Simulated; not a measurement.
# Cd3P2: one candidate structure, part 3 of 3

Where does Cd3P2 go from the start given, structure reported for this formula (Pn-3m, No. 224)?

DFT r2SCAN, scalar-relativistic, plane waves, PAW.

**4. The relaxation**

Contents of input.yaml:

```yaml
crystal:
  lattice:
    - [6.2021077732, 0.0, 0.0]
    - [0.0, 6.2021077732, 0.0]
    - [0.0, 0.0, 6.2021077732]
  atoms:
    - { symbol: Cd, position: [0.0, 0.5, 0.5] }
    - { symbol: Cd, position: [0.0, 0.5, 0.0] }
    - { symbol: Cd, position: [0.5, 0.0, 0.5] }
    - { symbol: Cd, position: [0.0, 0.0, 0.5] }
    - { symbol: Cd, position: [0.5, 0.0, 0.0] }
    - { symbol: Cd, position: [0.5, 0.5, 0.0] }
    - { symbol: P, position: [0.25, 0.25, 0.25] }
    - { symbol: P, position: [0.25, 0.75, 0.75] }
    - { symbol: P, position: [0.75, 0.75, 0.25] }
    - { symbol: P, position: [0.75, 0.25, 0.75] }
basis:
  ecutwfc: 500
kpoints:
  mp_grid: { grid: [6, 6, 6] }
hamiltonian:
  xc: r2scan
scf:
  occupations: { method: gaussian, width: 0.1 }
output:
  forces: true
  stress: true
  eigenvalues: true
relax:
  adjacent_minimum: "off"
  f_tol: 0.01
  max_steps: 80
  cell: { stress_tol: 0.05 }
```

Run with:

```
$ dft run input.yaml --threads 1 --pin off --max-ram 2560MiB --backend cpu --events-out ev --progress --plain --runs-dir out
```

Standard output:

```text
Warning: RAYON_NUM_THREADS=1 ignored (pool sized by the plan → 1); use --threads N
Engine: dft, aarch64-unknown-linux-gnu
Pseudopotentials: kind: paw
Pseudopotential: Cd, paw, valence charge 20, recommended cutoff 500 eV (meta_gga), Cd.paw
Pseudopotential: P, paw, valence charge 5, recommended cutoff 500 eV (meta_gga), P.paw
Functional definition: r2SCAN
  parameter k0 = 0.174
  parameter k1 = 0.065
  parameter a1 = 4.9479
  exchange = r2scan_x(k0 = k0, k1 = k1, a1 = a1)
  correlation = r2scan_c
Crystal: 10 atoms, lattice volume = 238.571 Å³
Basis set: ecut = 500 eV, 6031 PW (Γ), exchange–correlation on 192×192×192 points (64 copies of the dense FFT grid, shifted against one another)
Bands: 84, of which v1, the nominal top of the filled ones, is band 70 counted from 1 (69 counted from 0)
Symmetry: 48 space group operations
Space group: Pn-3m (ITA 224), of the structure as read, at distance tolerance 6.2e-5 Å
k-points: 20 of 216
Non-local potential: Cd, projectors of the file, l = 0: 3, l = 1: 2, l = 2: 2, l = 3: 1
Non-local potential: P, projectors of the file, l = 0: 2, l = 1: 2, l = 2: 2
PAW form: soft (Blöchl's): semilocal exchange-correlation on the pseudo side does not see the compensation charge
PAW frozen core: Cd, regenerated for the run's functional (the file was generated under x = pbe(κ = 0.804, μ = 0.2195149727645171), c = pbe(β = 0.06672455060314922))
PAW frozen core: P, regenerated for the run's functional (the file was generated under x = pbe(κ = 0.804, μ = 0.2195149727645171), c = pbe(β = 0.06672455060314922))
PAW one-centre angular grid: Cd, 590 points (default); XC on 160 Gauss nodes
PAW one-centre angular grid: P, 302 points (default); XC on 160 Gauss nodes
Initial density: superposition of atomic densities (neutral atoms: chi_scale 0, normalization atom), corrected by the library's trained network
Initial wavefunctions: pseudopotential atomic-orbital guess
Functional: x = r2scan, c = r2scan; τ floored in thin density (d = 2e-4 eV/Å³)
SCF iter   1: F=—  HF=-52645.198320 eV  |F-HF|=—  |Δ(HF+E_count)|=         —  Δρ=6.17e-3  dr2=6.43e-2  dr2_τ=7.13e-2  ethr=1.77e-3  ⟨swp⟩=7.5  Hψ=7060  notcnv=0  defer=9
preconditioner: auto → Resta (q_TF=auto, 2.496 Å⁻¹)  ε∞=5.0  [insulator: Δε(μ)=0.103 eV  Ē_g=11.596 eV  σ=0.100 eV  W_gap=0.53  n_scr=80 (ndim 8)  ℏωp=23.1 eV  f_vac=0.112  D(μ)=0.64/eV (n_scr^D=0)  ε∞_Penn≈5.0]
SCF iter   2: F=—  HF=-52645.240060 eV  |F-HF|=—  |Δ(HF+E_count)|=   4.17e-2  Δρ=3.63e-3  dr2=2.43e-2  dr2_τ=2.40e-3  ethr=4.59e-5  ⟨swp⟩=2.0  Hψ=2951  notcnv=0  defer=117
SCF iter   3: F=—  HF=-52645.243962 eV  |F-HF|=—  |Δ(HF+E_count)|=   3.90e-3  Δρ=6.84e-4  dr2=1.92e-3  dr2_τ=5.45e-5  ethr=1.74e-5  ⟨swp⟩=2.0  Hψ=2451  notcnv=0  defer=117
SCF iter   4: F=—  HF=-52645.244207 eV  |F-HF|=—  |Δ(HF+E_count)|=   2.45e-4  Δρ=2.80e-4  dr2=2.65e-4  dr2_τ=4.45e-6  ethr=1.37e-6  ⟨swp⟩=2.0  Hψ=2451  notcnv=0  defer=117
SCF iter   5: F=—  HF=-52645.244285 eV  |F-HF|=—  |Δ(HF+E_count)|=   7.83e-5  Δρ=7.24e-5  dr2=2.56e-5  dr2_τ=4.87e-7  ethr=1.90e-7  ⟨swp⟩=2.0  Hψ=2448  notcnv=0  defer=117
SCF iter   6: F=—  HF=-52645.244270 eV  |F-HF|=—  |Δ(HF+E_count)|=   1.51e-5  Δρ=1.95e-5  dr2=8.37e-7  dr2_τ=3.26e-8  ethr=1.83e-8  ⟨swp⟩=2.0  Hψ=2452  notcnv=0  defer=117
SCF iter   7: F=-52645.244271 eV  HF=-52645.244271 eV  |F-HF|=1.12e-9  |Δ(HF+E_count)|=   8.69e-7  Δρ=3.86e-6  dr2=4.57e-8  dr2_τ=3.50e-9  ethr=7.14e-11  ⟨swp⟩=12.5  Hψ=8236  notcnv=0
SCF 1 converged in 7 iterations: F = -52645.244271 eV  dr2 = 4.57e-8
relax step   1: F+E_penalty+E_count = -52645.24427081 eV  Δ(F+E_penalty+E_count) = +0.000e0 eV  max|allowed force component| = 1.122e-17 eV/Å  Δτ_max = 0.0000 Å  P = -0.198 GPa  Ω = 238.571 Å³  (7 SCF iters, dr2 threshold 1.00e-7 eV, accepted)
Crystal: 10 atoms, lattice volume = 237.416 Å³
Initial density: handed on by an earlier stage of this run
Initial wavefunctions: those handed on with the density
iter 1 solved again at ethr=4.80e-8 eV; its pass at ethr=3.10e-3 eV (dr2=6.72e-5 eV) is discarded
SCF iter   1: F=—  HF=-52645.240511 eV  |F-HF|=—  |Δ(HF+E_count)|=         —  Δρ=3.12e-4  dr2=1.60e-4  dr2_τ=3.51e-3  ethr=4.80e-8  ⟨swp⟩=3.0  Hψ=7567  notcnv=0
eigensolver tolerance schedule calibrated: the retry pair's looser diagonalisation under-reported the residual by θ = 0.58 (0.12/decade); ethr = c·dr2/N_el runs at the constant in force after the calibration composes with the one it found (an armed cap, an earlier calibration), c = 6.9e-2
preconditioner: auto → Resta (q_TF=auto, 2.498 Å⁻¹)  ε∞=5.0  [insulator: Δε(μ)=0.105 eV  Ē_g=11.586 eV  σ=0.100 eV  W_gap=0.53  n_scr=80 (ndim 8)  ℏωp=23.1 eV  f_vac=0.106  D(μ)=0.63/eV (n_scr^D=0)  ε∞_Penn≈5.0]
SCF iter   2: F=—  HF=-52645.245077 eV  |F-HF|=—  |Δ(HF+E_count)|=   4.57e-3  Δρ=1.83e-4  dr2=1.43e-4  dr2_τ=3.61e-6  ethr=4.80e-8  ⟨swp⟩=3.0  Hψ=3282  notcnv=0
SCF iter   3: F=—  HF=-52645.245052 eV  |F-HF|=—  |Δ(HF+E_count)|=   2.58e-5  Δρ=1.14e-4  dr2=6.12e-5  dr2_τ=2.53e-7  ethr=4.80e-8  ⟨swp⟩=2.0  Hψ=1883  notcnv=0
SCF iter   4: F=—  HF=-52645.245040 eV  |F-HF|=—  |Δ(HF+E_count)|=   1.22e-5  Δρ=2.64e-5  dr2=2.61e-6  dr2_τ=4.86e-8  ethr=3.00e-8  ⟨swp⟩=2.0  Hψ=2602  notcnv=0
SCF iter   5: F=—  HF=-52645.245040 eV  |F-HF|=—  |Δ(HF+E_count)|=   3.02e-7  Δρ=1.72e-5  dr2=7.31e-7  dr2_τ=6.98e-9  ethr=1.28e-9  ⟨swp⟩=3.0  Hψ=2668  notcnv=0
SCF iter   6: F=-52645.245040 eV  HF=-52645.245040 eV  |F-HF|=1.20e-8  |Δ(HF+E_count)|=   8.55e-8  Δρ=4.88e-6  dr2=5.36e-8  dr2_τ=6.27e-10  ethr=4.81e-11  ⟨swp⟩=6.1  Hψ=7888  notcnv=0
SCF 2 converged in 6 iterations: F = -52645.245040 eV  dr2 = 5.36e-8
relax step   2: F+E_penalty+E_count = -52645.24503971 eV  Δ(F+E_penalty+E_count) = -7.689e-4 eV  max|allowed force component| = 2.128e-17 eV/Å  Δτ_max = 0.0000 Å  P = +0.103 GPa  Ω = 237.416 Å³  energy of the carried Pulay correction = +4.230e-4 eV  (6 SCF iters, dr2 threshold 9.80e-8 eV, accepted)
Crystal: 10 atoms, lattice volume = 237.811 Å³
iter 1 solved again at ethr=6.13e-9 eV; its pass at ethr=3.10e-3 eV (dr2=8.59e-6 eV) is discarded
SCF iter   1: F=—  HF=-52645.244492 eV  |F-HF|=—  |Δ(HF+E_count)|=         —  Δρ=1.05e-4  dr2=1.84e-5  dr2_τ=4.15e-4  ethr=6.13e-9  ⟨swp⟩=3.0  Hψ=7453  notcnv=0
preconditioner: auto → Resta (q_TF=auto, 2.498 Å⁻¹)  ε∞=5.0  [insulator: Δε(μ)=0.104 eV  Ē_g=11.582 eV  σ=0.100 eV  W_gap=0.53  n_scr=80 (ndim 8)  ℏωp=23.1 eV  f_vac=0.107  D(μ)=0.62/eV (n_scr^D=0)  ε∞_Penn≈5.0]
SCF iter   2: F=—  HF=-52645.245026 eV  |F-HF|=—  |Δ(HF+E_count)|=   5.34e-4  Δρ=6.49e-5  dr2=1.76e-5  dr2_τ=3.94e-7  ethr=6.13e-9  ⟨swp⟩=3.0  Hψ=3277  notcnv=0
SCF iter   3: F=—  HF=-52645.245023 eV  |F-HF|=—  |Δ(HF+E_count)|=   3.19e-6  Δρ=4.06e-5  dr2=7.53e-6  dr2_τ=3.37e-8  ethr=6.13e-9  ⟨swp⟩=2.0  Hψ=1874  notcnv=0
SCF iter   4: F=—  HF=-52645.245022 eV  |F-HF|=—  |Δ(HF+E_count)|=   1.46e-6  Δρ=8.38e-6  dr2=1.63e-7  dr2_τ=7.04e-9  ethr=5.38e-9  ⟨swp⟩=2.0  Hψ=2603  notcnv=0
SCF iter   5: F=-52645.245022 eV  HF=-52645.245022 eV  |F-HF|=1.60e-9  |Δ(HF+E_count)|=   5.40e-9  Δρ=2.05e-6  dr2=1.42e-8  dr2_τ=5.12e-10  ethr=1.91e-11  ⟨swp⟩=5.3  Hψ=7316  notcnv=0
SCF 3 converged in 5 iterations: F = -52645.245022 eV  dr2 = 1.42e-8
relax step   3: F+E_penalty+E_count = -52645.24502170 eV  Δ(F+E_penalty+E_count) = +1.801e-5 eV  max|allowed force component| = 4.279e-17 eV/Å  Δτ_max = 0.0000 Å  P = -0.001 GPa  Ω = 237.811 Å³  energy of the carried Pulay correction = +2.781e-4 eV  (5 SCF iters, dr2 threshold 2.68e-8 eV, accepted)
Initial wavefunctions: pseudopotential atomic-orbital guess (no wavefunctions were taken with the density)
iter 1 solved again at ethr=8.16e-8 eV; its pass at ethr=3.10e-3 eV (dr2=1.14e-4 eV) is discarded
SCF iter   1: F=—  HF=-52645.244810 eV  |F-HF|=—  |Δ(HF+E_count)|=         —  Δρ=7.18e-6  dr2=3.17e-8  dr2_τ=1.57e-7  ethr=8.16e-8  ⟨swp⟩=4.1  Hψ=11217  notcnv=0
eigensolver tolerance schedule: the retry pair's looser diagonalisation over-reported the residual by 3604.42 of it (diagonalisation noise at 0.10 of the residual, at the tolerance the schedule requests for it); recorded, not acted on — ethr = c·dr2/N_el stays at c = 1.0e-1
preconditioner: auto → Resta (q_TF=auto, 2.498 Å⁻¹)  ε∞=5.0  [insulator: Δε(μ)=0.104 eV  Ē_g=11.581 eV  σ=0.100 eV  W_gap=0.53  n_scr=80 (ndim 8)  ℏωp=23.1 eV  f_vac=0.107  D(μ)=0.62/eV (n_scr^D=0)  ε∞_Penn≈5.0]
SCF iter   2: F=—  HF=-52645.244736 eV  |F-HF|=—  |Δ(HF+E_count)|=   7.35e-5  Δρ=3.53e-6  dr2=1.04e-8  dr2_τ=3.21e-9  ethr=2.26e-11  ⟨swp⟩=3.6  Hψ=3927  notcnv=0
SCF iter   3: F=—  HF=-52645.244736 eV  |F-HF|=—  |Δ(HF+E_count)|=   7.84e-9  Δρ=1.02e-6  dr2=1.97e-9  dr2_τ=3.89e-10  ethr=7.45e-12  ⟨swp⟩=2.5  Hψ=2569  notcnv=0
SCF iter   4: F=—  HF=-52645.244736 eV  |F-HF|=—  |Δ(HF+E_count)|=  7.93e-10  Δρ=3.18e-7  dr2=3.11e-10  dr2_τ=1.37e-11  ethr=1.41e-12  ⟨swp⟩=2.6  Hψ=3009  notcnv=0
SCF iter   5: F=-52645.244736 eV  HF=-52645.244736 eV  |F-HF|=7.28e-12  |Δ(HF+E_count)|=  1.24e-10  Δρ=5.83e-8  dr2=7.51e-12  dr2_τ=4.79e-12  ethr=1.00e-12  ⟨swp⟩=8.3  Hψ=6656  notcnv=0
SCF 4 converged in 5 iterations: F = -52645.244736 eV  dr2 = 7.51e-12
relax step   4: F+E_penalty+E_count = -52645.24473610 eV  Δ(F+E_penalty+E_count) = +2.856e-4 eV  max|allowed force component| = 4.337e-17 eV/Å  Δτ_max = 0.0000 Å  P = -0.002 GPa  Ω = 237.811 Å³  stress off target by 1.58e-3 GPa  SCF on the basis re-selected at this cell (its energy is not comparable with the rows above)  (5 SCF iters)
basis re-selected at this cell: Δ(F+E_penalty+E_count) = +2.856e-4 eV, ΔP = -0.001 GPa vs the last step (what re-selecting the basis moved, of the pressure what is left beyond the Pulay correction that the steps carried, after the strain that the cell walked since its last selection, with what the two solves' SCF thresholds leave and, on support functions, any second-order correction that the steps lacked; it is no measure of the basis error at this ecutwfc). This SCF's stress stands 1.58e-3 GPa from its target on what of the cell is left free (relax.cell.stress_tol is 5.00e-2 GPa) and its largest allowed force component is 4.34e-17 eV/Å (relax.f_tol is 1.00e-2 eV/Å): within both
SCF converged after 5 iterations
Free energy (F): -52645.244736 eV
Harris-Foulkes:  -52645.244736 eV  (|F-HF|=7.28e-12)
Internal energy: -52645.241639 eV  (E = F + TS)
E sigma→0 (E₀):  -52645.243188 eV
Entropy (-TS):   -0.003097 eV (-0.310 meV/atom)
Fermi energy:    9.314597 eV
--- Per-component energies (eV) ---
  E_band       = -3046.626469
  E_kinetic    = 3308.130576
  E_local      = -23364.780036  (includes V_loc(G=0)·N_el)
  E_nonlocal   = 337.977927
  E_hartree    = 10842.392870
  E_xc         = -1242.840158
  E_vxc        = -1734.540974  (∫ρ·V_xc dr)
  E_paw        = -26936.772426  (= ΣΔE_a)
  E_vpaw       = -3393.765685  (= ΣTr[D̂ρ^β])
  E_aug_tail   = 0.000037  (compensation charges beyond the density's cutoff)
  E_vtau       = 115.565845  (kinetic-family band-sum trace: ∫τ·v_τ [+ j·A + Jᵃ·Aᵃ] dr)
  E_ewald      = -15585.598437
  E_core_change = -3.751993  (= ΣΔE_core)
  E_smearing   = -0.003097  (= −TS)
  E_closure    = 0.000000  (closes the sum)
  Σ components = -52645.244736   (vs F -52645.244736, Δ=0.00e0)
--- Forces (eV/Å), atoms counted from 1 ---
  atom   1  Cd    -0.00000000     0.00000000     0.00000000
  atom   2  Cd     0.00000000    -0.00000000    -0.00000000
  atom   3  Cd    -0.00000000     0.00000000     0.00000000
  atom   4  Cd     0.00000000    -0.00000000    -0.00000000
  atom   5  Cd     0.00000000    -0.00000000    -0.00000000
  atom   6  Cd    -0.00000000     0.00000000     0.00000000
  atom   7  P     -0.00000000     0.00000000     0.00000000
  atom   8  P     -0.00000000    -0.00000000     0.00000000
  atom   9  P      0.00000000    -0.00000000    -0.00000000
  atom  10  P      0.00000000    -0.00000000    -0.00000000
  max |Σ_I F_I| component: 1.27e-17 eV/Å
--- Stress (GPa, compression-positive) ---
       -0.001576       0.000000       0.000000
        0.000000      -0.001576      -0.000000
        0.000000      -0.000000      -0.001576
  P = ⅓ Tr σ = -0.0016 GPa (-0.016 kbar)
--- Band table (eV; the first three rows and the last of 20) ---
  k-point 0: bands = ["-96.4749", "-96.4743", "-96.4743", "-96.4732", "-96.4732", "-96.4726", "-56.6627", "-56.6627", "-56.6627", "-56.6627", "-56.6627", "-56.6627", "-56.6405", "-56.6405", "-56.6405", "-56.6404", "-56.6404", "-56.6404", "-56.5739", "-56.5739", "-56.5739", "-56.5739", "-56.5739", "-56.5739", "-2.5030", "-1.9957", "-1.9957", "-1.9957", "-0.5590", "-0.5304", "-0.5304", "-0.4853", "-0.4853", "-0.4853", "-0.4174", "-0.4174", "-0.0118", "0.0371", "0.0371", "0.0371", "0.1832", "0.1832", "0.1832", "0.1972", "0.3204", "0.3204", "0.3204", "0.3449", "0.3449", "0.3449", "0.4688", "0.4688", "0.5590", "0.5590", "0.7555", "1.1036", "1.1036", "1.1036", "3.6883", "3.6883", "6.0793", "6.0793", "6.0793", "6.4402", "7.3380", "7.3380", "7.3380", "8.9769", "9.3516", "9.3516", "9.3516", "9.3969", "9.3969", "10.7156", "10.7156", "10.7156", "13.3817", "13.3817", "13.3817", "14.3145", "15.8323", "16.1508", "16.1508", "17.7551"]
  k-point 1: bands = ["-96.4748", "-96.4744", "-96.4743", "-96.4733", "-96.4732", "-96.4726", "-56.6627", "-56.6627", "-56.6627", "-56.6627", "-56.6613", "-56.6612", "-56.6419", "-56.6419", "-56.6405", "-56.6405", "-56.6404", "-56.6404", "-56.5739", "-56.5739", "-56.5739", "-56.5739", "-56.5738", "-56.5738", "-2.4566", "-2.0154", "-1.9898", "-1.9898", "-0.5446", "-0.5297", "-0.5175", "-0.4543", "-0.4543", "-0.4352", "-0.4219", "-0.3617", "-0.0102", "-0.0102", "0.0062", "0.0439", "0.1709", "0.1709", "0.1755", "0.2021", "0.3050", "0.3050", "0.3153", "0.3247", "0.3247", "0.3449", "0.4438", "0.4584", "0.5189", "0.5615", "0.7110", "0.8940", "1.1760", "1.1760", "3.7638", "3.9763", "5.6943", "6.0617", "6.0617", "6.5174", "6.9568", "7.3054", "7.3054", "8.3546", "9.1131", "9.1131", "9.7193", "10.0040", "10.1055", "10.8605", "11.1459", "11.1459", "12.9248", "13.6269", "13.6269", "14.5202", "15.6475", "15.7767", "16.4049", "16.6658"]
  k-point 2: bands = ["-96.4747", "-96.4745", "-96.4740", "-96.4735", "-96.4731", "-96.4728", "-56.6628", "-56.6628", "-56.6627", "-56.6627", "-56.6572", "-56.6571", "-56.6460", "-56.6460", "-56.6405", "-56.6405", "-56.6404", "-56.6404", "-56.5739", "-56.5739", "-56.5739", "-56.5739", "-56.5738", "-56.5738", "-2.3370", "-2.0800", "-1.9779", "-1.9779", "-0.5315", "-0.5284", "-0.4935", "-0.4369", "-0.3707", "-0.3707", "-0.2711", "-0.1865", "-0.1169", "-0.1169", "0.0588", "0.0623", "0.1319", "0.1319", "0.1576", "0.1957", "0.2737", "0.2854", "0.2854", "0.2936", "0.2936", "0.3349", "0.3461", "0.4328", "0.4364", "0.5087", "0.5695", "0.6305", "1.3080", "1.3080", "3.9981", "4.6292", "5.0045", "5.9740", "5.9740", "6.2106", "6.7520", "7.4015", "7.4015", "7.6885", "8.6275", "8.6275", "10.3457", "11.0507", "11.1441", "11.3338", "12.1771", "12.1771", "12.2048", "14.1803", "14.1803", "14.4278", "14.9633", "15.0272", "15.1484", "15.1484"]
  k-point 19: bands = ["-96.4738", "-96.4738", "-96.4738", "-96.4738", "-96.4738", "-96.4738", "-56.6517", "-56.6517", "-56.6517", "-56.6516", "-56.6516", "-56.6516", "-56.6516", "-56.6516", "-56.6516", "-56.6515", "-56.6515", "-56.6515", "-56.5741", "-56.5739", "-56.5739", "-56.5739", "-56.5738", "-56.5738", "-2.0528", "-2.0262", "-2.0262", "-2.0262", "-0.2485", "-0.2485", "-0.2485", "-0.2122", "-0.2122", "-0.0330", "-0.0330", "-0.0330", "0.0286", "0.0294", "0.0294", "0.0294", "0.0339", "0.0339", "0.0893", "0.0893", "0.0893", "0.1390", "0.1390", "0.1390", "0.1785", "0.1785", "0.1785", "0.1865", "0.1865", "0.1865", "0.8816", "0.8816", "0.8816", "1.4337", "3.1359", "3.1359", "3.1359", "5.7759", "8.0086", "8.0086", "8.0547", "8.0547", "8.0547", "8.9823", "8.9823", "8.9823", "9.1633", "9.1633", "9.1633", "12.9134", "12.9134", "12.9134", "13.3118", "13.3118", "13.7476", "15.1219", "15.1219", "15.1219", "15.5164", "15.5164"]
--- Relaxed structure (3 steps of the walk, 3 accepted, 1 SCFs on fresh bases) ---
  F+E_penalty+E_count = -52645.24473610 eV   max|allowed force component| = 4.337e-17 eV/Å   (the final SCF, on the basis selected at the relaxed cell)
  cell:  # Å, volume = 237.8109 Å³
    - [6.195512422698769, -8.82717891177483e-35, 0.0]
    - [-1.845682863371101e-34, 6.195512422698769, 8.024708101613482e-36]
    - [-6.419766481290786e-35, 8.024708101613482e-36, 6.195512422698769]
  atoms:
    - { symbol: Cd, position: [8.204739761092757e-35, 0.49999999999999994, 0.49999999999999994] }
    - { symbol: Cd, position: [8.463513339207252e-35, 0.49999999999999994, -4.302110736153505e-35] }
    - { symbol: Cd, position: [0.49999999999999994, -1.9909392166184073e-35, 0.49999999999999994] }
    - { symbol: Cd, position: [1.6060135191730944e-35, 1.0819970234912386e-35, 0.49999999999999994] }
    - { symbol: Cd, position: [0.49999999999999994, -1.1175783904819815e-35, 4.108030552567632e-35] }
    - { symbol: Cd, position: [0.49999999999999994, 0.49999999999999994, 2.2642688085018434e-36] }
    - { symbol: P, position: [0.24999999999999997, 0.24999999999999997, 0.24999999999999997] }
    - { symbol: P, position: [0.24999999999999997, 0.7499999999999999, 0.7499999999999999] }
    - { symbol: P, position: [0.7499999999999999, 0.7499999999999999, 0.24999999999999997] }
    - { symbol: P, position: [0.7499999999999999, 0.24999999999999997, 0.7499999999999999] }
```

Wall time 3.2 min (1 thread of Arm Neoverse V2, shared host); peak memory 1.1 GiB.

Relaxation path:

| step | E - E(step 1) (eV/cell) | largest force component (eV/Å) | pressure (GPa) | volume (Å³) |
| --- | --- | --- | --- | --- |
| 1 | 0.0000 | 0.0000 | -0.20 | 238.57 |
| 2 | -0.0008 | 0.0000 | 0.10 | 237.42 |
| 3 | -0.0008 | 0.0000 | 0.00 | 237.81 |
| 4 | -0.0005 | 0.0000 | 0.00 | 237.81 |

Step 1 is the start. Step 4 repeats the geometry before it on a plane-wave basis chosen anew for that cell, so its energy need not be comparable with the rows above.

|  | before | after | change |
| --- | --- | --- | --- |
| a (Å) | 6.202 | 6.196 | -0.1 % |
| b (Å) | 6.202 | 6.196 | -0.1 % |
| c (Å) | 6.202 | 6.196 | -0.1 % |
| volume (Å³/atom) | 23.86 | 23.78 | -0.3 % |
| shortest distance (Å) | 2.686 | 2.683 | -0.1 % |
| space group (0.01 Å) | Pn-3m | Pn-3m | same |

Forces and stress were held to the start's 48 operations: a distortion of lower symmetry was not tested.

**5. Results**

What follows sums up all 3 parts. Changes of volume or cell count from the first structure of part 1.

Formation energies count from the elements, computed with the same settings in runs not shown here.

```
                          quantity                                                                      value
                              cell  a = 6.196 Å, b = 6.196 Å, c = 6.196 Å, α = 90.00°, β = 90.00°, γ = 90.00°
                       space group                                                            Pn-3m (No. 224)
                            volume                                                              23.78 Å³/atom
                   gap on the mesh                                                               none (metal)
formation energy from the elements                                                             +0.050 eV/atom
```

In words: The space group stayed Pn-3m, and from the first guess the volume went from 22.25 to 23.78 Å³/atom. The formation energy of +0.05 eV/atom is positive, so the elements lie lower than this structure; another structure of the compound can lie lower.
